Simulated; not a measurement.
# SbAs: a response run at many settings

The task, for SbAs: find the equilibrium cell, relax to small forces and stress and test how the response depends on the settings, sound and unsound.

Method: DFT PBE, scalar-relativistic, plane waves, PAW.

### 1 Starting point

It takes space group R-3m (No. 166, trigonal). Conventional cell: a = 4.025 Å, b = 4.025 Å, c = 10.837 Å, α = 90.00°, β = 90.00°, γ = 120.00°. Sb (site symmetry -3m) has 6 As at 2.94 Å as nearest neighbours. As (site symmetry -3m) has 6 Sb at 2.94 Å as nearest neighbours.

As a file:

```
Sb As
1.0
     2.01275    1.16206    3.61233
    -2.01275    1.16206    3.61233
     0.00000   -2.32412    3.61233
Sb As
1 1
Direct
  0.50000 0.50000 0.50000
  0.00000 0.00000 0.00000
```

Source of the structure: the Crystallography Open Database.

### 2 A first look at the start

Input file input.yaml:

```yaml
crystal:
  lattice:
    - [2.0127488605, 1.1620610964, 3.61233]
    - [-2.0127488605, 1.1620610964, 3.61233]
    - [0.0, -2.3241221929, 3.61233]
  atoms:
    - { symbol: Sb, position: [0.5, 0.5, 0.5] }
    - { symbol: As, position: [0.0, 0.0, 0.0] }
basis:
  ecutwfc: 420
kpoints:
  mp_grid: { grid: [6, 6, 6] }
hamiltonian:
  xc: pbe
scf:
  occupations: { method: gaussian, width: 0.1 }
output:
  forces: true
  stress: true
  eigenvalues: true
```

Started as:

```sh
$ dft run input.yaml --threads 1 --pin off --max-ram 2560MiB --backend cpu --events-out ev --progress --plain --runs-dir out
```

Standard output, cut to the lines that bear on the results:

```text
[...]
SCF converged after 6 iterations
Free energy (F): -11340.472712 eV
[...]
E sigma→0 (E₀):  -11340.470939 eV
Entropy (-TS):   -0.003546 eV (-1.773 meV/atom)
Fermi energy:    10.396490 eV
[...]
--- Forces (eV/Å), atoms counted from 1 ---
  atom   1  Sb    -0.00000000     0.00000000     0.00000000
  atom   2  As    -0.00000000     0.00000000    -0.00000000
[...]
--- Stress (GPa, compression-positive) ---
        0.203530      -0.000000       0.000000
       -0.000000       0.203530       0.000000
       -0.000000       0.000000      -3.556877
  P = ⅓ Tr σ = -1.0499 GPa (-10.499 kbar)
--- Band table (eV; the first three rows and the last of 32) ---
  k-point 0: bands = ["-25.3473", "-25.3432", "-25.3432", "-25.3218", "-25.3218", "-18.9710", "-18.9649", "-18.9649", "-18.9640", "-18.9640", "-3.0503", "5.1380", "7.8563", "9.0365", "9.0365", "13.8598", "13.8598", "14.2990", "15.0913"]
[...]
```

Run time: 5.4 s. Hardware: 1 thread of Intel Xeon at 2.50GHz (Skylake/Cascade Lake), shared host; peak memory 0.35 GiB.

The probe gives pressure -1.0 GPa, largest force 0.00 eV/Å, gap on this mesh none (metal). The gap decides the next run's mesh: 12×12×12 points.

### 3 The relaxation

Changes to input.yaml since step 2:

```diff
@@ -11,3 +11,3 @@
 kpoints:
-  mp_grid: { grid: [6, 6, 6] }
+  mp_grid: { grid: [12, 12, 12] }
 hamiltonian:
@@ -20 +20,10 @@
   eigenvalues: true
+  write_density: true
+  write_potential: true
+  elf: true
+  volumetric_format: npy
+relax:
+  adjacent_minimum: "off"
+  f_tol: 0.005
+  max_steps: 80
+  cell: { stress_tol: 0.05 }
```

Started as:

```sh
$ dft run input.yaml --threads 1 --pin off --max-ram 2560MiB --backend cpu --events-out ev --progress --plain --runs-dir out
```

Standard output:

```text
Warning: RAYON_NUM_THREADS=1 ignored (pool sized by the plan → 1); use --threads N
Engine: dft, x86_64-unknown-linux-gnu
Pseudopotentials: kind: paw
Pseudopotential: Sb, paw, valence charge 15, recommended cutoff 420 eV (normal), Sb.paw
Pseudopotential: As, paw, valence charge 15, recommended cutoff 420 eV (normal), As.paw
Functional definition: PBE
  parameter kappa = 0.804
  parameter beta = 0.06672455060314922
  exchange = pbe_x(kappa = kappa, mu = beta*pi^2/3)
  correlation = pbe_c(beta = beta)
Crystal: 2 atoms, lattice volume = 50.694 Å³
Basis set: ecut = 420 eV, 1003 PW (Γ), exchange–correlation on 60×60×60 points (8 copies of the dense FFT grid, shifted against one another)
Bands: 19, of which v1, the nominal top of the filled ones, is band 15 counted from 1 (14 counted from 0)
Symmetry: 12 space group operations
Space group: R-3m (ITA 166), of the structure as read, at distance tolerance 3.7e-5 Å
k-points: 189 of 1728
Non-local potential: Sb, projectors of the file, l = 0: 2, l = 1: 2, l = 2: 2, l = 3: 2
Non-local potential: As, projectors of the file, l = 0: 2, l = 1: 2, l = 2: 3, l = 3: 1
PAW form: soft (Blöchl's): semilocal exchange-correlation on the pseudo side does not see the compensation charge
PAW one-centre angular grid: Sb, 590 points (default); XC on 64 Gauss nodes
PAW one-centre angular grid: As, 590 points (default); XC on 64 Gauss nodes
Initial density: superposition of atomic densities (neutral atoms: chi_scale 0, normalization atom), corrected by the library's trained network
Initial wavefunctions: pseudopotential atomic-orbital guess
Functional: x = pbe(κ = 0.804, μ = 0.2195149727645171), c = pbe(β = 0.06672455060314922)
SCF iter   1: F=—  HF=-11340.480309 eV  |F-HF|=—  |Δ(HF+E_count)|=         —  Δρ=1.21e-3  dr2=1.24e-3  ethr=1.77e-3  ⟨swp⟩=5.7  Hψ=17445  notcnv=0
preconditioner: auto → Kerker (q_TF=auto, 2.500 Å⁻¹)  [metal: Δε(μ)=0.016 eV  Ē_g=9.188 eV  σ=0.100 eV  W_gap=0.09  n_scr=14 (ndim 8)  ℏωp=16.5 eV  f_vac=0.001  D(μ)=0.82/eV (n_scr^D=0)]
SCF iter   2: F=—  HF=-11340.479262 eV  |F-HF|=—  |Δ(HF+E_count)|=   1.05e-3  Δρ=4.73e-4  dr2=1.52e-4  ethr=4.14e-6  ⟨swp⟩=2.0  Hψ=6405  notcnv=0
SCF iter   3: F=—  HF=-11340.479279 eV  |F-HF|=—  |Δ(HF+E_count)|=   1.77e-5  Δρ=1.84e-4  dr2=1.68e-5  ethr=5.06e-7  ⟨swp⟩=2.8  Hψ=5251  notcnv=0
SCF iter   4: F=—  HF=-11340.479290 eV  |F-HF|=—  |Δ(HF+E_count)|=   1.07e-5  Δρ=7.06e-5  dr2=1.47e-6  ethr=5.60e-8  ⟨swp⟩=2.0  Hψ=6333  notcnv=0
SCF iter   5: F=—  HF=-11340.479292 eV  |F-HF|=—  |Δ(HF+E_count)|=   1.55e-6  Δρ=2.91e-5  dr2=2.68e-7  ethr=4.90e-9  ⟨swp⟩=3.0  Hψ=6524  notcnv=0
SCF iter   6: F=-11340.479292 eV  HF=-11340.479292 eV  |F-HF|=4.87e-9  |Δ(HF+E_count)|=   2.42e-7  Δρ=5.75e-6  dr2=1.53e-8  ethr=3.33e-10  ⟨swp⟩=9.2  Hψ=25841  notcnv=0
SCF 1 converged in 6 iterations: F = -11340.479292 eV  dr2 = 1.53e-8
relax step   1: F+E_penalty+E_count = -11340.47929187 eV  Δ(F+E_penalty+E_count) = +0.000e0 eV  max|allowed force component| = 2.630e-31 eV/Å  Δτ_max = 0.0000 Å  P = -1.112 GPa  Ω = 50.694 Å³  (6 SCF iters, dr2 threshold 1.00e-7 eV, accepted)
Crystal: 2 atoms, lattice volume = 49.408 Å³
Basis set: ecut = 420 eV, 947 PW (Γ), exchange–correlation on 60×60×60 points (8 copies of the dense FFT grid, shifted against one another)
Initial density: handed on by an earlier stage of this run
Initial wavefunctions: those handed on with the density
iter 1 solved again at ethr=5.09e-6 eV; its pass at ethr=3.10e-3 eV (dr2=1.53e-3 eV) is discarded
SCF iter   1: F=—  HF=-11340.509489 eV  |F-HF|=—  |Δ(HF+E_count)|=         —  Δρ=1.51e-3  dr2=1.61e-3  ethr=5.09e-6  ⟨swp⟩=2.0  Hψ=23944  notcnv=0
preconditioner: auto → Kerker (q_TF=auto, 2.511 Å⁻¹)  [metal: Δε(μ)=0.012 eV  Ē_g=9.364 eV  σ=0.100 eV  W_gap=0.07  n_scr=14 (ndim 8)  ℏωp=16.7 eV  f_vac=0.000  D(μ)=1.06/eV (n_scr^D=8)]
SCF iter   2: F=—  HF=-11340.509331 eV  |F-HF|=—  |Δ(HF+E_count)|=   1.58e-4  Δρ=9.37e-4  dr2=5.98e-4  ethr=5.09e-6  ⟨swp⟩=1.0  Hψ=3591  notcnv=0
SCF iter   3: F=—  HF=-11340.509312 eV  |F-HF|=—  |Δ(HF+E_count)|=   1.88e-5  Δρ=2.73e-4  dr2=5.53e-5  ethr=1.99e-6  ⟨swp⟩=2.6  Hψ=6164  notcnv=0
SCF iter   4: F=—  HF=-11340.509309 eV  |F-HF|=—  |Δ(HF+E_count)|=   3.28e-6  Δρ=1.39e-4  dr2=1.53e-5  ethr=1.84e-7  ⟨swp⟩=2.0  Hψ=6393  notcnv=0
SCF iter   5: F=—  HF=-11340.509314 eV  |F-HF|=—  |Δ(HF+E_count)|=   5.16e-6  Δρ=3.63e-5  dr2=8.46e-7  ethr=5.11e-8  ⟨swp⟩=2.0  Hψ=4532  notcnv=0
SCF iter   6: F=-11340.509315 eV  HF=-11340.509315 eV  |F-HF|=4.14e-8  |Δ(HF+E_count)|=   6.33e-7  Δρ=1.12e-5  dr2=7.31e-8  ethr=6.67e-10  ⟨swp⟩=10.0  Hψ=30425  notcnv=0
SCF 2 converged in 6 iterations: F = -11340.509315 eV  dr2 = 7.31e-8
  Residual-converged pass: ⟨swp⟩=1.0  Hψ=4348  notcnv=0  max |occ|·‖R‖ = 7.0e-9 eV (tolerance 1.0e-8 eV)  dr2=7.31e-8  dr2_onsite=7.50e-8  max |Δocc| = 2.6e-10
relax step   2: F+E_penalty+E_count = -11340.50931483 eV  Δ(F+E_penalty+E_count) = -3.002e-2 eV  max|allowed force component| = 1.010e-28 eV/Å  Δτ_max = 0.0000 Å  P = +0.833 GPa  Ω = 49.408 Å³  energy of the carried Pulay correction = +2.549e-4 eV  (6 SCF iters, dr2 threshold 2.00e-7 eV, accepted)
Crystal: 2 atoms, lattice volume = 50.069 Å³
Basis set: ecut = 420 eV, 941 PW (Γ), exchange–correlation on 60×60×60 points (8 copies of the dense FFT grid, shifted against one another)
iter 1 solved again at ethr=6.82e-7 eV; its pass at ethr=3.10e-3 eV (dr2=2.05e-4 eV) is discarded
SCF iter   1: F=—  HF=-11340.514673 eV  |F-HF|=—  |Δ(HF+E_count)|=         —  Δρ=6.11e-4  dr2=1.93e-4  ethr=6.82e-7  ⟨swp⟩=3.0  Hψ=26650  notcnv=0
preconditioner: auto → Kerker (q_TF=auto, 2.505 Å⁻¹)  [metal: Δε(μ)=0.034 eV  Ē_g=9.291 eV  σ=0.100 eV  W_gap=0.19  n_scr=14 (ndim 8)  ℏωp=16.6 eV  f_vac=0.001  D(μ)=0.97/eV (n_scr^D=8)]
SCF iter   2: F=—  HF=-11340.514683 eV  |F-HF|=—  |Δ(HF+E_count)|=   1.02e-5  Δρ=4.08e-4  dr2=9.61e-5  ethr=6.44e-7  ⟨swp⟩=1.0  Hψ=3591  notcnv=0
SCF iter   3: F=—  HF=-11340.514694 eV  |F-HF|=—  |Δ(HF+E_count)|=   1.06e-5  Δρ=7.60e-5  dr2=3.89e-6  ethr=3.20e-7  ⟨swp⟩=2.0  Hψ=4544  notcnv=0
SCF iter   4: F=—  HF=-11340.514693 eV  |F-HF|=—  |Δ(HF+E_count)|=   6.09e-7  Δρ=5.23e-5  dr2=1.37e-6  ethr=1.30e-8  ⟨swp⟩=2.0  Hψ=6430  notcnv=0
SCF iter   5: F=-11340.514694 eV  HF=-11340.514694 eV  |F-HF|=9.19e-8  |Δ(HF+E_count)|=   9.69e-7  Δρ=1.34e-5  dr2=1.23e-7  ethr=6.67e-10  ⟨swp⟩=7.3  Hψ=25647  notcnv=0
SCF 3 converged in 5 iterations: F = -11340.514694 eV  dr2 = 1.23e-7
relax step   3: F+E_penalty+E_count = -11340.51469422 eV  Δ(F+E_penalty+E_count) = -5.379e-3 eV  max|allowed force component| = 1.643e-32 eV/Å  Δτ_max = 0.0000 Å  P = -0.013 GPa  Ω = 50.069 Å³  energy of the carried Pulay correction = +1.329e-4 eV  (5 SCF iters, dr2 threshold 2.00e-7 eV, accepted)
Initial wavefunctions: pseudopotential atomic-orbital guess (no wavefunctions were taken with the density)
iter 1 solved again at ethr=1.62e-7 eV; its pass at ethr=3.10e-3 eV (dr2=4.85e-5 eV) is discarded
SCF iter   1: F=—  HF=-11340.514607 eV  |F-HF|=—  |Δ(HF+E_count)|=         —  Δρ=5.70e-5  dr2=2.90e-7  ethr=1.62e-7  ⟨swp⟩=2.8  Hψ=25845  notcnv=0
preconditioner: auto → Kerker (q_TF=auto, 2.505 Å⁻¹)  [metal: Δε(μ)=0.035 eV  Ē_g=9.291 eV  σ=0.100 eV  W_gap=0.20  n_scr=14 (ndim 8)  ℏωp=16.6 eV  f_vac=0.000  D(μ)=0.97/eV (n_scr^D=8)]
SCF iter   2: F=—  HF=-11340.514608 eV  |F-HF|=—  |Δ(HF+E_count)|=   9.51e-7  Δρ=3.14e-5  dr2=1.23e-7  ethr=9.67e-10  ⟨swp⟩=2.3  Hψ=5867  notcnv=0
SCF iter   3: F=—  HF=-11340.514609 eV  |F-HF|=—  |Δ(HF+E_count)|=   7.00e-7  Δρ=4.84e-6  dr2=1.55e-8  ethr=4.11e-10  ⟨swp⟩=2.0  Hψ=4579  notcnv=0
SCF iter   4: F=—  HF=-11340.514609 eV  |F-HF|=—  |Δ(HF+E_count)|=   5.45e-9  Δρ=2.92e-6  dr2=4.32e-9  ethr=5.18e-11  ⟨swp⟩=2.0  Hψ=6428  notcnv=0
SCF iter   5: F=—  HF=-11340.514609 eV  |F-HF|=—  |Δ(HF+E_count)|=   5.94e-9  Δρ=7.25e-7  dr2=1.84e-10  ethr=1.44e-11  ⟨swp⟩=2.0  Hψ=6435  notcnv=0
SCF iter   6: F=—  HF=-11340.514609 eV  |F-HF|=—  |Δ(HF+E_count)|=  4.55e-11  Δρ=2.83e-7  dr2=2.67e-11  ethr=1.00e-12  ⟨swp⟩=2.0  Hψ=6335  notcnv=0
SCF iter   7: F=-11340.514609 eV  HF=-11340.514609 eV  |F-HF|=3.64e-12  |Δ(HF+E_count)|=  1.46e-11  Δρ=4.89e-8  dr2=8.91e-13  ethr=1.00e-12  ⟨swp⟩=5.6  Hψ=14186  notcnv=0
SCF 4 converged in 7 iterations: F = -11340.514609 eV  dr2 = 8.91e-13
relax step   4: F+E_penalty+E_count = -11340.51460907 eV  Δ(F+E_penalty+E_count) = +8.514e-5 eV  max|allowed force component| = 1.686e-29 eV/Å  Δτ_max = 0.0000 Å  P = -0.015 GPa  Ω = 50.069 Å³  stress off target by 3.38e-2 GPa  SCF on the basis re-selected at this cell (its energy is not comparable with the rows above)  (7 SCF iters)
basis re-selected at this cell: Δ(F+E_penalty+E_count) = +8.514e-5 eV, ΔP = -0.002 GPa vs the last step (what re-selecting the basis moved, of the pressure what is left beyond the Pulay correction that the steps carried, after the strain that the cell walked since its last selection, with what the two solves' SCF thresholds leave and, on support functions, any second-order correction that the steps lacked; it is no measure of the basis error at this ecutwfc). This SCF's stress stands 3.38e-2 GPa from its target on what of the cell is left free (relax.cell.stress_tol is 5.00e-2 GPa) and its largest allowed force component is 1.69e-29 eV/Å (relax.f_tol is 5.00e-3 eV/Å): within both
SCF converged after 7 iterations
Free energy (F): -11340.514609 eV
Harris-Foulkes:  -11340.514609 eV  (|F-HF|=3.64e-12)
Internal energy: -11340.509783 eV  (E = F + TS)
E sigma→0 (E₀):  -11340.512196 eV
Entropy (-TS):   -0.004826 eV (-2.413 meV/atom)
Fermi energy:    10.552928 eV
--- Per-component energies (eV) ---
  E_band       = -389.941879
  E_kinetic    = 308.706431
  E_local      = -3187.883355  (includes V_loc(G=0)·N_el)
  E_nonlocal   = -308.984378
  E_hartree    = 1617.042256
  E_xc         = -217.547806
  E_vxc        = -175.305589  (∫ρ·V_xc dr)
  E_paw        = -6409.463526  (= ΣΔE_a)
  E_vpaw       = -260.559545  (= ΣTr[D̂ρ^β])
  E_aug_tail   = 0.000007  (compensation charges beyond the density's cutoff)
  E_ewald      = -3142.379411
  E_smearing   = -0.004826  (= −TS)
  E_closure    = 0.000000  (closes the sum)
  Σ components = -11340.514609   (vs F -11340.514609, Δ=0.00e0)
--- Forces (eV/Å), atoms counted from 1 ---
  atom   1  Sb     0.00000000     0.00000000    -0.00000000
  atom   2  As     0.00000000     0.00000000     0.00000000
  max |Σ_I F_I| component: 3.36e-29 eV/Å
--- Stress (GPa, compression-positive) ---
       -0.033755       0.000000      -0.000000
        0.000000      -0.033755      -0.000000
       -0.000000      -0.000000       0.022892
  P = ⅓ Tr σ = -0.0149 GPa (-0.149 kbar)
--- Band table (eV; the first three rows and the last of 189) ---
  k-point 0: bands = ["-25.1603", "-25.1603", "-25.1562", "-25.1562", "-25.1558", "-18.7519", "-18.7519", "-18.7519", "-18.7501", "-18.7501", "-2.9635", "5.5296", "8.7814", "8.7814", "8.8037", "14.1973", "14.2062", "14.2062", "15.9369"]
  k-point 1: bands = ["-25.1603", "-25.1602", "-25.1561", "-25.1561", "-25.1558", "-18.7518", "-18.7517", "-18.7516", "-18.7502", "-18.7502", "-2.8823", "5.1465", "8.7952", "8.8143", "9.0108", "13.8031", "13.8092", "13.8948", "15.8708"]
  k-point 2: bands = ["-25.1601", "-25.1601", "-25.1561", "-25.1560", "-25.1557", "-18.7518", "-18.7518", "-18.7515", "-18.7498", "-18.7498", "-2.6399", "4.2598", "8.8450", "8.8628", "9.4378", "12.9773", "12.9802", "13.2234", "15.9377"]
  k-point 188: bands = ["-25.1597", "-25.1597", "-25.1555", "-25.1554", "-25.1554", "-18.7549", "-18.7549", "-18.7503", "-18.7453", "-18.7453", "-0.5979", "0.5457", "9.5773", "9.5773", "10.3141", "10.3141", "10.3432", "11.1650", "19.5702"]
--- Relaxed structure (3 steps of the walk, 3 accepted, 1 SCFs on fresh bases) ---
  F+E_penalty+E_count = -11340.51460907 eV   max|allowed force component| = 1.686e-29 eV/Å   (the final SCF, on the basis selected at the relaxed cell)
  cell:  # Å, volume = 50.0694 Å³
    - [2.069832512384345, 1.195018358186975, 3.3737354321737127]
    - [-2.069832512384345, 1.195018358186975, 3.3737354321737127]
    - [-1.8512763910133141e-34, -2.390036716420648, 3.373735432157172]
  atoms:
    - { symbol: Sb, position: [0.5, 0.5, 0.5] }
    - { symbol: As, position: [-2.0895083966935587e-35, -3.385263761007826e-35, -1.3562696940803327e-35] }
```

It took 1.8 min on 1 thread of Intel Xeon at 2.50GHz (Skylake/Cascade Lake), shared host; peak memory 0.49 GiB.

Relaxation path:

| step | energy from step 1 (eV/cell) | largest force component (eV/Å) | pressure (GPa) | volume (Å³) |
| --- | --- | --- | --- | --- |
| 1 | 0.0000 | 0.0000 | -1.11 | 50.69 |
| 2 | -0.0300 | 0.0000 | 0.83 | 49.41 |
| 3 | -0.0354 | 0.0000 | -0.01 | 50.07 |
| 4 | -0.0353 | 0.0000 | -0.01 | 50.07 |

Step 1 is the start. Step 4 repeats the geometry before it on a plane-wave basis chosen anew for that cell, so its energy need not be comparable with the rows above.

Lengths and angles in the start's conventional setting:

|  | before | after | change |
| --- | --- | --- | --- |
| a (Å) | 4.025 | 4.140 | +2.8 % |
| b (Å) | 4.025 | 4.140 | +2.8 % |
| c (Å) | 10.837 | 10.121 | -6.6 % |
| volume (Å³/atom) | 25.35 | 25.03 | -1.2 % |
| shortest distance (Å) | 2.943 | 2.925 | -0.6 % |
| space group (0.01 Å) | R-3m | Fm-3m | changed |

Forces and stress were held to the start's 12 operations: a distortion of lower symmetry was not tested.

Axes a, b and c in the maps are those of this run's conventional cell (a, b, c = 5.851, 5.851, 5.851 Å).

Density in a lattice plane of the grid's cell (edges 5.85 and 5.85 Å, at 0.000 of the third edge), which holds Sb and As.

Ten even steps from ' ' (0.08 e/Å³) to '@' (33.84 e/Å³):
```
++--..              ..::==::..              ..--
..                      ..                      
                                                
                                                
                                                
                                                
                                                
..                      ..                      
==::..              ..--++--..              ..::
**==..              ::**@@**::              ..==
==::..              ..--++--..              ..::
..                      ..                      
                                                
                                                
                                                
                                                
                                                
..                      ..                      
++--..              ..::==::..              ..--
@@**::              ..==**==..              ::**
```
Columns run along the first of these edges and rows up along the second, over one cell in 24 and 20 even steps from the bottom left corner. Atoms in the plane (fractional): Sb at (0.00, 0.50), Sb at (0.50, 0.00), As at (0.00, 0.00), As at (0.50, 0.50).

ELF in the same plane.

Values, 12 rows by 12 columns:
```
0.39 0.58 0.63 0.46 0.39 0.23 0.07 0.23 0.39 0.46 0.63 0.58
0.66 0.63 0.44 0.23 0.39 0.39 0.38 0.39 0.39 0.23 0.44 0.63
0.55 0.46 0.23 0.10 0.23 0.46 0.55 0.46 0.23 0.10 0.23 0.46
0.38 0.39 0.39 0.23 0.44 0.63 0.66 0.63 0.44 0.23 0.39 0.39
0.07 0.23 0.39 0.46 0.63 0.58 0.39 0.58 0.63 0.46 0.39 0.23
0.00 0.07 0.38 0.55 0.66 0.39 0.43 0.39 0.66 0.55 0.38 0.07
0.07 0.23 0.39 0.46 0.63 0.58 0.39 0.58 0.63 0.46 0.39 0.23
0.38 0.39 0.39 0.23 0.44 0.63 0.66 0.63 0.44 0.23 0.39 0.39
0.55 0.46 0.23 0.10 0.23 0.46 0.55 0.46 0.23 0.10 0.23 0.46
0.66 0.63 0.44 0.23 0.39 0.39 0.38 0.39 0.39 0.23 0.44 0.63
0.39 0.58 0.63 0.46 0.39 0.23 0.07 0.23 0.39 0.46 0.63 0.58
0.43 0.39 0.66 0.55 0.38 0.07 0.00 0.07 0.38 0.55 0.66 0.39
```
Columns run along the first of these edges and rows up along the second, over one cell in 12 and 12 even steps from the bottom left corner. Atoms in the plane (fractional): Sb at (0.00, 0.50), Sb at (0.50, 0.00), As at (0.00, 0.00), As at (0.50, 0.50).

Both are smooth fields of the valence electrons: close to the nuclei they are not physical.

Maxima of ELF outside the ion cores: 0.66 in the shell around As, 1.0 Å from As.

### 4 Changed: ecutrho_ratio 8, xc revpbe, ecutwfc left out

Input file input.yaml:

```yaml
crystal:
  lattice:
    - [2.0698325124, 1.1950183582, 3.3737354322]
    - [-2.0698325124, 1.1950183582, 3.3737354322]
    - [0.0, -2.3900367164, 3.3737354322]
  atoms:
    - { symbol: Sb, position: [0.5, 0.5, 0.5] }
    - { symbol: As, position: [0.0, 0.0, 0.0] }
basis:
  ecutrho_ratio: 8
kpoints:
  mp_grid: { grid: [12, 12, 12] }
hamiltonian:
  xc: revpbe
scf:
  occupations: { method: gaussian, width: 0.1 }
output:
  forces: true
  eigenvalues: true
  stress: true
```

Started as:

```sh
$ dft run input.yaml --threads 1 --pin off --max-ram 2560MiB --backend cpu --events-out ev --progress --plain --runs-dir out
```

Standard output, cut to the lines that bear on the results:

```text
Warning: RAYON_NUM_THREADS=1 ignored (pool sized by the plan → 1); use --threads N
[...]
[... 3 set-up lines as earlier in the session ...]
Functional definition: revPBE
[...]
Crystal: 2 atoms, lattice volume = 50.069 Å³
[...]
--- Stress (GPa, compression-positive) ---
        1.008367       0.000000      -0.000000
        0.000000       1.008367       0.000000
       -0.000000       0.000000       1.060637
  P = ⅓ Tr σ = 1.0258 GPa (10.258 kbar)
--- Band table (eV; the first three rows and the last of 189) ---
  k-point 0: bands = ["-25.0841", "-25.0841", "-25.0803", "-25.0803", "-25.0799", "-18.7194", "-18.7194", "-18.7194", "-18.7162", "-18.7162", "-2.8763", "5.6525", "8.8523", "8.8523", "8.8746", "14.2876", "14.2965", "14.2965", "16.0024"]
[...]
```

Run time: 19 s. Hardware: 1 thread of Intel Xeon at 2.50GHz (Skylake/Cascade Lake), shared host; peak memory 0.5 GiB.

```
    run     ending   energy change  pressure (GPa)  gap (eV)  force (eV/Å)  cycles     time
 step 3  converged               -             0.0      0.00          0.00       -  1.8 min
variant  converged  not comparable             1.0      0.00          0.00       6     19 s
```

A change of functional puts the total energy on another scale; the pressure goes from 0.0 to 1.0 GPa. The numerical grids changed too.

(Continued in part 2 of 3.)
